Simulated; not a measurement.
# C9H22Sn: a spread of methods and bases, part 2 of 2

Gaussian basis; the settings change from run to run. Earlier steps stand in the parts before.

## (7) B97/def2-TZVP

This run has atoms shaken by 0.15 Å.

The input, in.yaml:

```yaml
crystal:
  periodic: [false, false, false]
  atoms:
    - {symbol: C, position_ang: [-2.663048, -0.280766, -1.198168]}
    - {symbol: C, position_ang: [-1.499403, -0.461268, -1.308743]}
    - {symbol: C, position_ang: [-1.417147, -1.832421, -0.480979]}
    - {symbol: Sn, position_ang: [-0.089529, 0.756450, 0.215724]}
    - {symbol: C, position_ang: [0.159249, 0.281740, 1.959205]}
    - {symbol: C, position_ang: [-1.297479, -0.018850, 2.566012]}
    - {symbol: C, position_ang: [1.239615, 0.887336, 2.804933]}
    - {symbol: C, position_ang: [1.773817, 0.818299, -1.063644]}
    - {symbol: C, position_ang: [2.578608, -0.612386, -1.051266]}
    - {symbol: C, position_ang: [1.732192, 1.154887, -2.317377]}
    - {symbol: H, position_ang: [-3.506064, -1.043422, -1.715984]}
    - {symbol: H, position_ang: [-3.179760, -0.391678, -0.370489]}
    - {symbol: H, position_ang: [-2.923004, 0.854528, -1.402484]}
    - {symbol: H, position_ang: [-1.084054, -0.591086, -2.418286]}
    - {symbol: H, position_ang: [0.016217, -2.199206, -0.784234]}
    - {symbol: H, position_ang: [-1.539141, -2.179496, 0.194539]}
    - {symbol: H, position_ang: [-1.775710, -2.730028, -1.348972]}
    - {symbol: H, position_ang: [-0.685098, 2.395162, 0.083198]}
    - {symbol: H, position_ang: [0.307454, -1.320784, 2.116371]}
    - {symbol: H, position_ang: [-2.081847, -0.871100, 2.426647]}
    - {symbol: H, position_ang: [-1.592580, 0.767149, 2.929241]}
    - {symbol: H, position_ang: [-0.949910, -0.282104, 3.705257]}
    - {symbol: H, position_ang: [0.864853, 1.894708, 2.708669]}
    - {symbol: H, position_ang: [1.005477, 0.384367, 3.703209]}
    - {symbol: H, position_ang: [1.897502, 0.826594, 2.379711]}
    - {symbol: H, position_ang: [2.306905, 1.445587, -0.547136]}
    - {symbol: H, position_ang: [2.886941, -1.036399, 0.336683]}
    - {symbol: H, position_ang: [3.422040, -0.567795, -1.261299]}
    - {symbol: H, position_ang: [2.127444, -1.324571, -1.384124]}
    - {symbol: H, position_ang: [2.891366, 1.409858, -2.747067]}
    - {symbol: H, position_ang: [1.287639, 0.658156, -3.100553]}
    - {symbol: H, position_ang: [1.037995, 2.397729, -2.984768]}
basis:
  gaussian: {orbitals: def2-TZVP}
hamiltonian: {xc: {name: B97}}
output: {forces: true}
```

Launch:

```sh
$ dft run in.yaml --threads 11 --pin off --events-out ev --progress --plain --max-ram 166912MiB --backend cuda --devices 0, --max-vram 75GiB
```

What it wrote (excerpt; [...] marks lines left out):

```text
Functional definition: B97
  name "B97"
  cite "Becke, J. Chem. Phys. 107, 8554 (1997) doi:10.1063/1.475007"
[...]
      + integral(e_c_pw_opposite_spin*poly(b97_u_opposite, cos0, cos1, cos2))
3020 factors; their error is unknown
[...]
mean field -15497.59139372 eV, -569.5259790745 hartree, gradient 2.9e-5 eV, S^2 0.000000; 0 other end points of the search recorded, 0 dependent functions left out
[...]
reference -15497.59143799 eV, -569.5259807015 hartree; 49, 49 occupied and 412, 412 virtual orbitals, 3020 factors
Total energy: -15497.59143799 eV, -569.5259807015 hartree
Atom 0 at    -2.663048    -0.280766    -1.198168 Å, force   -21.847506     7.145837    -3.626640 eV/Å
Atom 1 at    -1.499403    -0.461268    -1.308743 Å, force    20.183991    -6.142004     0.678264 eV/Å
Atom 2 at    -1.417147    -1.832421    -0.480979 Å, force    11.100797     7.849181   -33.590853 eV/Å
[...]
Atom 22 at     0.864853     1.894708     2.708669 Å, force     0.477313     1.167269     1.278305 eV/Å
Atom 23 at     1.005477     0.384367     3.703209 Å, force     1.127059     0.162325     1.689341 eV/Å
Atom 24 at     1.897502     0.826594     2.379711 Å, force    23.058868    -2.476649   -13.149477 eV/Å
Atom 25 at     2.306905     1.445587    -0.547136 Å, force     3.271413     3.470843     3.133634 eV/Å
Atom 26 at     2.886941    -1.036399     0.336683 Å, force    -1.298757     1.196132    -3.636321 eV/Å
Atom 27 at     3.422040    -0.567795    -1.261299 Å, force    13.758352     1.322135    -4.287797 eV/Å
Atom 28 at     2.127444    -1.324571    -1.384124 Å, force    -5.498192    -8.107431    -4.030304 eV/Å
Atom 29 at     2.891366     1.409858    -2.747067 Å, force    -2.796353    -0.484493     0.731241 eV/Å
Atom 30 at     1.287639     0.658156    -3.100553 Å, force    -0.972049    -2.237133    -1.237649 eV/Å
Atom 31 at     1.037995     2.397729    -2.984768 Å, force     1.571029    -2.363780     2.487051 eV/Å
Dipole moment:     0.034680    -0.106581     0.615225 e Å
```

Wall time 3.2 s (1 × H100 with 11 threads of AMD EPYC 7R13, shared host).

Largest force 36.238 eV/Å, dipole 3.00 D.

## (8) PBEsol/ANO-RCC-VTZP

Options: charge -1, multiplicity 2, D4 dispersion, the search for lower states set to full.

The input, in.yaml:

```yaml
crystal:
  periodic: [false, false, false]
  atoms:
    - {symbol: C, position_ang: [-2.914151, -0.239036, -1.066197]}
    - {symbol: C, position_ang: [-1.449248, -0.629568, -1.197648]}
    - {symbol: C, position_ang: [-1.218058, -2.078819, -0.791971]}
    - {symbol: Sn, position_ang: [-0.157200, 0.709558, -0.073524]}
    - {symbol: C, position_ang: [0.065594, 0.010661, 1.968990]}
    - {symbol: C, position_ang: [-1.267878, -0.004142, 2.701628]}
    - {symbol: C, position_ang: [1.103682, 0.838621, 2.711863]}
    - {symbol: C, position_ang: [1.793707, 0.843122, -1.016929]}
    - {symbol: C, position_ang: [2.517216, -0.495132, -0.973116]}
    - {symbol: C, position_ang: [1.683418, 1.374819, -2.437946]}
    - {symbol: H, position_ang: [-3.550860, -0.899711, -1.667854]}
    - {symbol: H, position_ang: [-3.260903, -0.317464, -0.031023]}
    - {symbol: H, position_ang: [-3.098354, 0.786999, -1.393666]}
    - {symbol: H, position_ang: [-1.147866, -0.506810, -2.244022]}
    - {symbol: H, position_ang: [-0.179950, -2.391443, -0.931950]}
    - {symbol: H, position_ang: [-1.469966, -2.247188, 0.259739]}
    - {symbol: H, position_ang: [-1.846828, -2.755778, -1.383403]}
    - {symbol: H, position_ang: [-0.871128, 2.281076, -0.034578]}
    - {symbol: H, position_ang: [0.431660, -1.018806, 1.883483]}
    - {symbol: H, position_ang: [-2.003666, -0.647497, 2.211871]}
    - {symbol: H, position_ang: [-1.700591, 0.999158, 2.765324]}
    - {symbol: H, position_ang: [-1.147455, -0.368642, 3.729545]}
    - {symbol: H, position_ang: [0.799527, 1.887531, 2.787270]}
    - {symbol: H, position_ang: [1.240635, 0.470393, 3.736296]}
    - {symbol: H, position_ang: [2.081300, 0.814794, 2.222708]}
    - {symbol: H, position_ang: [2.354118, 1.566259, -0.414050]}
    - {symbol: H, position_ang: [2.629850, -0.874832, 0.046235]}
    - {symbol: H, position_ang: [3.522226, -0.413447, -1.405203]}
    - {symbol: H, position_ang: [1.985137, -1.257544, -1.551104]}
    - {symbol: H, position_ang: [2.673587, 1.470709, -2.900635]}
    - {symbol: H, position_ang: [1.099272, 0.701898, -3.074161]}
    - {symbol: H, position_ang: [1.206872, 2.357959, -2.474875]}
basis:
  gaussian: {orbitals: ANO-RCC-VTZP}
total_charge: -1
magnetization: {spin_polarized: true, initial_magnetization: 1}
hamiltonian: {xc: {name: PBEsol}, dispersion: d4}
scf: {lower_state_search: full}
```

Same command.

What it wrote (excerpt; [...] marks lines left out):

```text
Functional definition: PBEsol
  name "PBEsol"
  cite "Perdew et al., Phys. Rev. Lett. 100, 136406 (2008) doi:10.1103/PhysRevLett.100.136406"
  cite "Perdew, Burke & Ernzerhof, Phys. Rev. Lett. 77, 3865 (1996) doi:10.1103/PhysRevLett.77.3865"
  parent pbesol
[...]
3847 factors; their error is unknown
[...]
mean field -177624.25863953 eV, -6527.5711069561 hartree, gradient 8.2e-6 eV, S^2 0.750204; 14 other end points of the search recorded, 0 dependent functions left out
reference -177624.25871598 eV, -6527.5711097653 hartree; 64, 63 occupied and 582, 583 virtual orbitals, 3847 factors
Total energy: -177624.62538275 eV, -6527.5845845208 hartree
Relativity: scalar
```

It took 44 s on 1 × H100 with 11 threads of AMD EPYC 7R13, shared host; peak host memory 2.2 GiB.

⟨S²⟩ 0.750.

## (9) RPA/ANO-RCC-VTZP

Set apart from the defaults: multiplicity 3, a point charge of 1.00 e beside it.

Edit in.yaml of step 8 so:

```diff
@@ -36,6 +36,5 @@
 basis:
-  gaussian: {orbitals: ANO-RCC-VTZP}
-total_charge: -1
-magnetization: {spin_polarized: true, initial_magnetization: 1}
-hamiltonian: {xc: {name: PBEsol}, dispersion: d4}
-scf: {lower_state_search: full}
+  gaussian: {orbitals: ANO-RCC-VTZP, point_charges: [{charge: 1.00, position_ang: [7.092, 0.123, -0.620]}]}
+magnetization: {spin_polarized: true, initial_magnetization: 2}
+hamiltonian: {xc: {name: HF}}
+correlation: {method: rpa}
```

Launched as before.

What it wrote (excerpt; [...] marks lines left out):

```text
Functional definition: HF
  name "HF"
  cite "Fock, Z. Phys. 61, 126 (1930) doi:10.1007/BF01340294"
  parent pbe
[...]
3774 factors; integrals over basis functions are off by at most 1.1e-3 eV
[...]
a density is far from that of the atoms, so the factors are made again for it
3842 factors; integrals over basis functions are off by at most 1.1e-3 eV
[...]
mean field -177621.49179725 eV, -6527.4694273777 hartree, gradient 2.9e-6 eV, S^2 2.017264; 9 other end points of the search recorded, 0 dependent functions left out
27 core orbitals not correlated: weight in the atoms' cores, before any rotation towards them, 1.000 or more for the frozen orbitals, at most 0.000 for the correlated occupied ones
reference -177621.49179725 eV, -6527.4694273777 hartree; 37, 35 occupied and 582, 584 virtual orbitals, 3842 factors
Total energy: -177690.29197213 eV, -6529.9977871699 hartree
Relativity: scalar
```

It took 58 s on 1 × H100 with 11 threads of AMD EPYC 7R13, shared host; peak host memory 7.5 GiB.

⟨S²⟩ 2.017.

## (10) B3LYP/def2-TZVP

Options: D3(BJ) dispersion, high accuracy.

Edit in.yaml of step 9 so:

```diff
@@ -36,5 +36,4 @@
 basis:
-  gaussian: {orbitals: ANO-RCC-VTZP, point_charges: [{charge: 1.00, position_ang: [7.092, 0.123, -0.620]}]}
-magnetization: {spin_polarized: true, initial_magnetization: 2}
-hamiltonian: {xc: {name: HF}}
-correlation: {method: rpa}
+  gaussian: {orbitals: def2-TZVP}
+hamiltonian: {xc: {name: B3LYP}, dispersion: d3bj}
+accuracy: high
```

Same command.

What it wrote (excerpt; [...] marks lines left out):

```text
Functional definition: B3LYP
  name "B3LYP"
  cite "Stephens, Devlin, Chabalowski & Frisch, J. Phys. Chem. 98, 11623 (1994) doi:10.1021/j100096a001"
  cite "Becke, Phys. Rev. A 38, 3098 (1988) doi:10.1103/PhysRevA.38.3098"
  cite "Lee, Yang & Parr, Phys. Rev. B 37, 785 (1988) doi:10.1103/PhysRevB.37.785"
  cite "Vosko, Wilk & Nusair, Can. J. Phys. 58, 1200 (1980) doi:10.1139/p80-159"
[...]
9112 factors; integrals over basis functions are off by at most 1.9e-7 eV
[...]
mean field -15529.63787281 eV, -570.7036654591 hartree, gradient 4.0e-8 eV, S^2 0.000000; 0 other end points of the search recorded, 0 dependent functions left out
reference -15529.63794406 eV, -570.7036680774 hartree; 49, 49 occupied and 412, 412 virtual orbitals, 9112 factors
Total energy: -15531.19256714 eV, -570.7607994219 hartree
```

Wall time 7 s (1 × H100 with 11 threads of AMD EPYC 7R13, shared host); peak host memory 2.2 GiB.

## (11) All runs side by side

```csv
level,charge,multiplicity,geometry,functions,energy (eV),time
PBE/def2-TZVP,0,1,relaxed,461,-15512.808,3.2 s
PBEsol/def2-mTZVPP,0,1,relaxed,317,-15462.563,1.7 s
wPBEh/def2-SVP,0,1,"shaken, point charge",262,-15486.407,4.9 s
B97M-V/def2-mTZVP,0,1,relaxed,273,-15526.093,3 s
rPW86-PBE/ANO-RCC-VTZP,0,1,relaxed,646,-177836.936,12 s
B97/def2-TZVP,0,1,shaken,461,-15497.591,3.2 s
PBEsol/ANO-RCC-VTZP,-1,2,relaxed,646,-177624.625,44 s
RPA/ANO-RCC-VTZP,0,3,"relaxed, point charge",646,-177690.292,58 s
B3LYP/def2-TZVP,0,1,relaxed,461,-15531.193,7 s
```

## (12) Summary of results

The summary covers parts 1 to 2.

| quantity | value |
| --- | --- |
| runs | 9 |
| quickest | PBEsol/def2-mTZVPP, 1.7 s |
| slowest | RPA/ANO-RCC-VTZP, 58 s |
| spread of total energies, same state and geometry | 162374.4 eV |
| dipole, same state and geometry | 0.75 to 0.77 D |

What this shows: RPA/ANO-RCC-VTZP took 34 times as long as PBEsol/def2-mTZVPP. The jobs differ in tasks and options as well as level. The totals spread over 162374 eV; they can't be compared across methods or bases. Some of these runs are scalar-relativistic and others not, which shifts the totals of all-electron atoms past neon by eV; core potentials, where a basis has them, take the core out of the total altogether. At the PBE0-D4/def2-TZVP geometry and in the same state, runs without warnings or point charges leave forces up to 0.34 eV/Å (rPW86-PBE/ANO-RCC-VTZP), against 36.2 eV/Å where the atoms were moved. At that geometry and state the dipole changes by 4 % between the lowest and highest value.
